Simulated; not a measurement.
# CsO: one crystal by all-electron and frozen-core methods, part 2 of 2

Does the method matter for CsO? The same cell, functional and mesh are run with full-potential LAPW, PAW with frozen cores and all-electron PAW on datasets made for the crystal.

DFT PBE; a database cell (COD). «Crystal datasets» are all-electron PAW datasets made for this crystal.

**4. All-electron PAW on datasets made for the crystal**

Input file input.yaml:

```yaml
crystal:
  lattice:
    - [-2.161, 3.215, 3.7585]
    - [2.161, -3.215, 3.7585]
    - [2.161, 3.215, -3.7585]
  atoms:
    - { symbol: Cs, position: [0.25, 0.25, 0.0] }
    - { symbol: Cs, position: [0.75, 0.75, 0.0] }
    - { symbol: O, position: [0.62, 0.0, 0.62] }
    - { symbol: O, position: [0.38, 0.0, 0.38] }
kpoints:
  mp_grid: { grid: [5, 6, 7] }
  band_path:
    path:
      - [0.0, 0.0, 0.0]
      - [0.5, 0.5, -0.5]
      - [0.3326457325, 0.6673542675, -0.3326457325]
      - [-0.3326457325, 0.3326457325, 0.3326457325]
      - [0.0, 0.0, 0.0]
      - [0.4329249117, -0.4329249117, 0.4329249117]
      - [0.5670750883, 0.4329249117, -0.4329249117]
      - [0.5, 0.5, -0.5]
      - [0.0, 0.0, 0.0]
    npoints: 8
scf:
  occupations: { method: fermi_dirac, width: 0.01 }
hamiltonian:
  xc: pbe
  pseudopotentials: { kind: all_electron, datasets: crystal }
output:
  forces: true
  stress: true
  eigenvalues: true
  efg: { contact_densities: true }
```

What it wrote:

```text
Warning: crystal.symmetry: narrowed to the stabiliser of the k-point mesh — unitary ops 8 → 2; excluded 6 operations that carry a point of the 5×6×7 mesh (shift [0, 0, 0]) off the mesh (the run samples exactly the mesh kpoints.mp_grid names, as under crystal.symmetry.detect: false, and its converged state has the mesh's symmetry, not the crystal's; ε∞, the Born charges and the force constants of a linear response (`dielectric:` by the response, `phonons.method: dfpt`) are averaged over those of the crystal's operations that the state keeps within a tolerance, where `mesh_tensors`, `unaveraged_element` or `gamma_mean_max_change_ev_ang2` stands beside them; a row that `dielectric.field_direction` solves alone is averaged likewise, with nothing beside; a Γ-centred mesh of equal divisions is mapped onto itself by every operation and keeps the whole group, as does a half-shifted one under kpoints.further_shifts: images)
hamiltonian.pseudopotentials.datasets: crystal makes datasets for this crystal and solves the spheres of its atoms anew in each pass: cutoff 600.0 eV, the density's 2400.0 eV; for an error of 0.50 meV an atom under PBE, 2.0 meV for the cell; an energy difference from a run of another recipe may be off by several times the error for the cell, under r2SCAN by more, where some 0.1 meV an atom stays at smaller errors; O in spheres of 0.767 Å, 6 of its electrons in bands; Cs in spheres of 1.376 Å, 9 of its electrons in bands
Cs: output.efg is read without spin–orbit coupling, which moves field gradients at and beside such atoms by some per cent and up to a factor of two; PAW files take it under magnetization.noncollinear and magnetization.spin_orbit
Engine: dft
Pseudopotentials: kind: all_electron
Pseudopotential: Cs, paw, valence charge 9, recommended cutoff 600 eV (normal), Koelling and Harmon's equation, gaussian nucleus
Pseudopotential: O, paw, valence charge 6, recommended cutoff 600 eV (normal), Koelling and Harmon's equation, gaussian nucleus
Functional definition: PBE
  parameter kappa = 0.804
  parameter beta = 0.06672455060314922
  exchange = pbe_x(kappa = kappa, mu = beta*pi^2/3)
  correlation = pbe_c(beta = beta)
Crystal: 4 atoms, lattice volume = 104.450 Å³
Basis set: ecut = 600 eV, 3511 PW (Γ), exchange–correlation on 90×90×90 points (8 copies of the dense FFT grid, shifted against one another)
Bands: 19, of which v1, the nominal top of the filled ones, is band 15 counted from 1 (14 counted from 0)
Symmetry: 2 space group operations
k-points: 106 of 210
Non-local potential: Cs, projectors of the file, l = 0: 2, l = 1: 1, l = 2: 2, l = 3: 2
Non-local potential: O, projectors of the file, l = 0: 1, l = 1: 1
PAW form: soft (Blöchl's): semilocal exchange-correlation on the pseudo side does not see the compensation charge
PAW one-centre angular grid: Cs, 194 points (default); XC on its mesh's 1853 points in the sphere
PAW one-centre angular grid: O, 110 points (default); XC on its mesh's 1857 points in the sphere
Initial density: superposition of atomic densities (neutral atoms: chi_scale 0, normalization atom)
Initial wavefunctions: pseudopotential atomic-orbital guess
Functional: x = pbe(κ = 0.804, μ = 0.2195149727645171), c = pbe(β = 0.06672455060314922)
iter 1 solved again at ethr=3.60e-2 eV; its pass at ethr=1.00e-1 eV (dr2=1.08e1 eV) is discarded
SCF iter   1: F=—  HF=-427870.584092 eV  |F-HF|=—  |Δ(HF+E_count)|=         —  Δρ=1.06e-1  dr2=1.13e1  ethr=3.60e-2  ⟨swp⟩=2.3  Hψ=10845  notcnv=0
preconditioner: auto → none  [insulator: Δε(μ)=3.808 eV  Ē_g=12.783 eV  σ=0.010 eV  W_gap=1.00  n_scr=16 (ndim 8)  ℏωp=19.2 eV  f_vac=0.000  D(μ)=0.00/eV (n_scr^D=0)  ε∞_Penn≈3.3]
SCF iter   2: F=—  HF=-427867.980169 eV  |F-HF|=—  |Δ(HF+E_count)|=    2.60e0  Δρ=8.30e-2  dr2=5.41e0  ethr=3.60e-2  ⟨swp⟩=5.1  Hψ=5705  notcnv=0  defer=71
iter 3 solved again at ethr=1.61e-3 eV; its pass at ethr=1.80e-2 eV (dr2=4.84e-1 eV) is discarded
SCF iter   3: F=—  HF=-427867.029188 eV  |F-HF|=—  |Δ(HF+E_count)|=   9.51e-1  Δρ=2.35e-2  dr2=5.00e-1  ethr=1.61e-3  ⟨swp⟩=3.4  Hψ=9701  notcnv=0  defer=22
SCF iter   4: F=—  HF=-427866.910736 eV  |F-HF|=—  |Δ(HF+E_count)|=   1.18e-1  Δρ=7.95e-3  dr2=6.61e-2  ethr=1.61e-3  ⟨swp⟩=5.0  Hψ=5404  notcnv=0  defer=39
SCF iter   5: F=—  HF=-427866.899769 eV  |F-HF|=—  |Δ(HF+E_count)|=   1.10e-2  Δρ=2.64e-3  dr2=8.65e-3  ethr=2.20e-4  ⟨swp⟩=4.8  Hψ=6231  notcnv=0  defer=38
SCF iter   6: F=—  HF=-427866.899728 eV  |F-HF|=—  |Δ(HF+E_count)|=   4.11e-5  Δρ=1.01e-3  dr2=1.13e-3  ethr=2.88e-5  ⟨swp⟩=5.5  Hψ=5940  notcnv=0  defer=59
SCF iter   7: F=—  HF=-427866.899495 eV  |F-HF|=—  |Δ(HF+E_count)|=   2.33e-4  Δρ=3.24e-4  dr2=1.28e-4  ethr=3.75e-6  ⟨swp⟩=4.4  Hψ=6168  notcnv=0  defer=42
SCF iter   8: F=—  HF=-427866.899478 eV  |F-HF|=—  |Δ(HF+E_count)|=   1.70e-5  Δρ=9.75e-5  dr2=9.37e-6  ethr=4.25e-7  ⟨swp⟩=4.2  Hψ=4997  notcnv=0  defer=28
SCF iter   9: F=—  HF=-427866.899477 eV  |F-HF|=—  |Δ(HF+E_count)|=   6.26e-7  Δρ=1.38e-5  dr2=2.64e-7  ethr=3.12e-8  ⟨swp⟩=4.0  Hψ=5082  notcnv=0  defer=13
SCF iter  10: F=—  HF=-427866.899477 eV  |F-HF|=—  |Δ(HF+E_count)|=   5.61e-8  Δρ=1.15e-5  dr2=2.30e-7  ethr=8.79e-10  ⟨swp⟩=4.1  Hψ=5178  notcnv=0  defer=11
SCF iter  11: F=-427866.899477 eV  HF=-427866.899477 eV  |F-HF|=5.06e-9  |Δ(HF+E_count)|=   5.12e-8  Δρ=2.22e-6  dr2=6.38e-9  ethr=7.66e-10  ⟨swp⟩=3.2  Hψ=4181  notcnv=0  defer=10
SCF 1 converged in 11 iterations: F = -427866.899479 eV  dr2 = 6.38e-9
  Residual-converged pass: ⟨swp⟩=5.5  Hψ=7101  notcnv=0  max |occ|·‖R‖ = 6.6e-6 eV (tolerance 6.7e-6 eV)  dr2=8.75e-9  dr2_onsite=3.74e-9  max |Δocc| = 0.0e0
NSCF: frozen V_eff on 65 k-points
SCF converged after 11 iterations
Free energy (F): -427866.899479 eV
Harris-Foulkes:  -427866.899479 eV  (|F-HF|=5.06e-9)
Internal energy: -427866.899479 eV  (E = F + TS)
E sigma→0 (E₀):  -427866.899479 eV
Past the cutoff: the bands carry plane waves up to 1.75 times it, of which those up to 1.5 times it add -0.000130 eV an atom, each by itself; the spheres take 0.000124 eV an atom off the energy for waves past 1.75 times it
By the cutoff:   a pressure is off by up to 0.005 GPa (1.2 times the spheres' own share and the shells' term, over an atom's volume, and 0.004 GPa: a bound that held against runs at twice the plane waves)
Past the cutoffs: a stress includes 0.0007 GPa for waves and charges beyond them, in addition to the slope of what the spheres take
In the spheres:  the bands' charges fall short by 8.4e-6 e at most (sound up to 1e-3)
Fermi energy:    10.075527 eV
--- Per-component energies (eV) ---
  The terms above E_closure are by the made datasets' own strengths, without shells solved beside the bands.
--- Forces (eV/Å), atoms counted from 1 ---
  atom   1  Cs     0.00000099     0.00000033     0.12839275
  atom   2  Cs    -0.00000099    -0.00000033    -0.12839275
  atom   3  O     -0.00000221    -0.65409030     0.00000285
  atom   4  O      0.00000221     0.65409030    -0.00000285
  max |Σ_I F_I| component: 0.00e0 eV/Å
--- Stress (GPa, compression-positive) ---
        0.912108       0.000001      -0.000005
        0.000001      -0.140995       0.000005
       -0.000005       0.000005       1.073607
  P = ⅓ Tr σ = 0.6149 GPa (6.149 kbar)
--- PAW observables at the nuclei: V_zz in 10²¹ V/m², potentials from the cell's mean, atoms counted from 1 ---
  atom   1  Cs V_zz =    -0.996073   η = 0.5822   by run symmetry: allowed
            electrostatic potential = -9375.274089 V   contact ρ = 1900309.770668 e/Å³
  atom   2  Cs V_zz =    -0.996073   η = 0.5822   by run symmetry: allowed
            electrostatic potential = -9375.274089 V   contact ρ = 1900309.770668 e/Å³
  atom   3  O  V_zz =   +28.422165   η = 0.0453   by run symmetry: allowed
            electrostatic potential = -623.117753 V   contact ρ = 2161.476211 e/Å³
  atom   4  O  V_zz =   +28.422165   η = 0.0453   by run symmetry: allowed
            electrostatic potential = -623.117753 V   contact ρ = 2161.476211 e/Å³
--- Band table (eV; the first three rows and the last of 106) ---
  k-point 0: bands = ["-12.9732", "-12.3628", "-10.5579", "-5.3934", "-0.2290", "-0.0447", "0.6370", "0.8656", "0.9867", "1.2445", "4.0722", "5.5003", "5.5800", "8.4202", "9.1129", "11.1384", "11.2263"]
  k-point 1: bands = ["-12.9172", "-12.3797", "-10.5998", "-5.3914", "-0.1141", "-0.1111", "0.5417", "0.7392", "1.0635", "1.0927", "4.0879", "5.5347", "5.6969", "8.4211", "9.0063", "11.1932", "11.9304"]
  k-point 2: bands = ["-12.7811", "-12.4173", "-10.7041", "-5.3871", "-0.2425", "-0.1259", "0.2639", "0.7087", "0.9903", "1.2088", "4.1243", "5.6538", "5.8801", "8.4289", "8.7097", "11.6032", "12.4968"]
  k-point 105: bands = ["-12.7418", "-12.4401", "-10.7218", "-5.3929", "-0.1763", "-0.0865", "0.2886", "0.6685", "0.9207", "1.0627", "4.1446", "5.7540", "5.8621", "8.4269", "8.6799", "11.7505", "12.5292"]
```

It took 3.1 min on 1 thread, shared host.

In short: pressure 0.61 GPa; gap 1.81 eV, indirect from Γ to Γ–Y0; largest force 0.654 eV/Å; Vzz Cs1 -1.0, O3 28.4 (10²¹ V/m²).

| atom | contact density (e/Å³) |
| --- | --- |
| Cs1 | 1900310 |
| O3 | 2161.476 |

**5. Comparison**

Highest filled and lowest empty level at the labelled points (eV from each run's valence-band top):

| point | LAPW top | LAPW bottom | PAW top | PAW bottom | crystal datasets top | crystal datasets bottom |
| --- | --- | --- | --- | --- | --- | --- |
| Γ | 0.00 | 2.03 | 0.00 | 2.02 | 0.00 | 2.03 |
| X | -0.43 | 2.21 | -0.43 | 2.21 | -0.43 | 2.21 |
| F2 | -0.59 | 2.84 | -0.59 | 2.84 | -0.59 | 2.84 |
| Σ0 | -0.59 | 2.84 | -0.59 | 2.84 | -0.59 | 2.84 |
| Γ | 0.00 | 2.03 | 0.00 | 2.02 | 0.00 | 2.03 |
| Y0 | -0.43 | 2.25 | -0.43 | 2.25 | -0.43 | 2.25 |
| U0 | -0.43 | 2.25 | -0.43 | 2.25 | -0.43 | 2.25 |
| X | -0.43 | 2.21 | -0.43 | 2.21 | -0.43 | 2.21 |
| Γ | 0.00 | 2.03 | 0.00 | 2.02 | 0.00 | 2.03 |

| method | pressure (GPa) | gap (eV) | largest force (eV/Å) | Vzz Cs1 (10²¹ V/m²) | Vzz O3 (10²¹ V/m²) | SCF cycles, all passes |
| --- | --- | --- | --- | --- | --- | --- |
| LAPW | 0.62 | 1.81 | 0.656 | – | – | 10 |
| PAW | 0.61 | 1.80 | 0.656 | -1.00 | 28.64 | 7 |
| crystal datasets | 0.61 | 1.81 | 0.654 | -1.00 | 28.42 | 11 |

**6. What came out**

The summary covers parts 1 to 2.

| quantity | value |
| --- | --- |
| pressure | LAPW 0.62, PAW 0.61, crystal datasets 0.61 GPa |
| gap (LAPW) | 1.81 eV, indirect from Γ to Γ–Y0 |
| largest force | LAPW 0.656, PAW 0.656, crystal datasets 0.654 eV/Å |
| Bader charges (PAW) | Cs1 +0.79, O3 -0.79 e |

The pressure of 0.6 GPa pushes the cell to expand, with the atoms held in place. The gap is 1.81 eV, indirect from Γ to Γ–Y0. Spin-orbit coupling is left out, though the cell holds Cs; it can shift such gaps by tenths of an eV. O 2p states make 98 % of the projected weight in the top eV of the valence band. The projection holds only the free atom's occupied shells (Cs 6s, Cs 5p, O 2s, O 2p in this range). The field gradient at O3, the largest by crystal datasets, is 28.64 by PAW and 28.42 by crystal datasets (10²¹ V/m²), within 5 %. Spin–orbit coupling is left out, which moves gradients at and beside heavy atoms by some per cent and at worst by a factor of two. In pressure, PAW differs from LAPW by less than 0.01 GPa and less than 0.01 eV in the gap. The forces differ by at most 1 meV/Å in a component, on a largest force of 0.656 eV/Å. The price, with the outputs that each input asks for: 10 min for LAPW against 55 s for PAW, about 11 to one. The k mesh doesn't keep the crystal's whole symmetry, which leaves small spurious terms.

These are semilocal Kohn-Sham gaps, which aren't the measured quantity. Such gaps usually fall short of the measured ones.
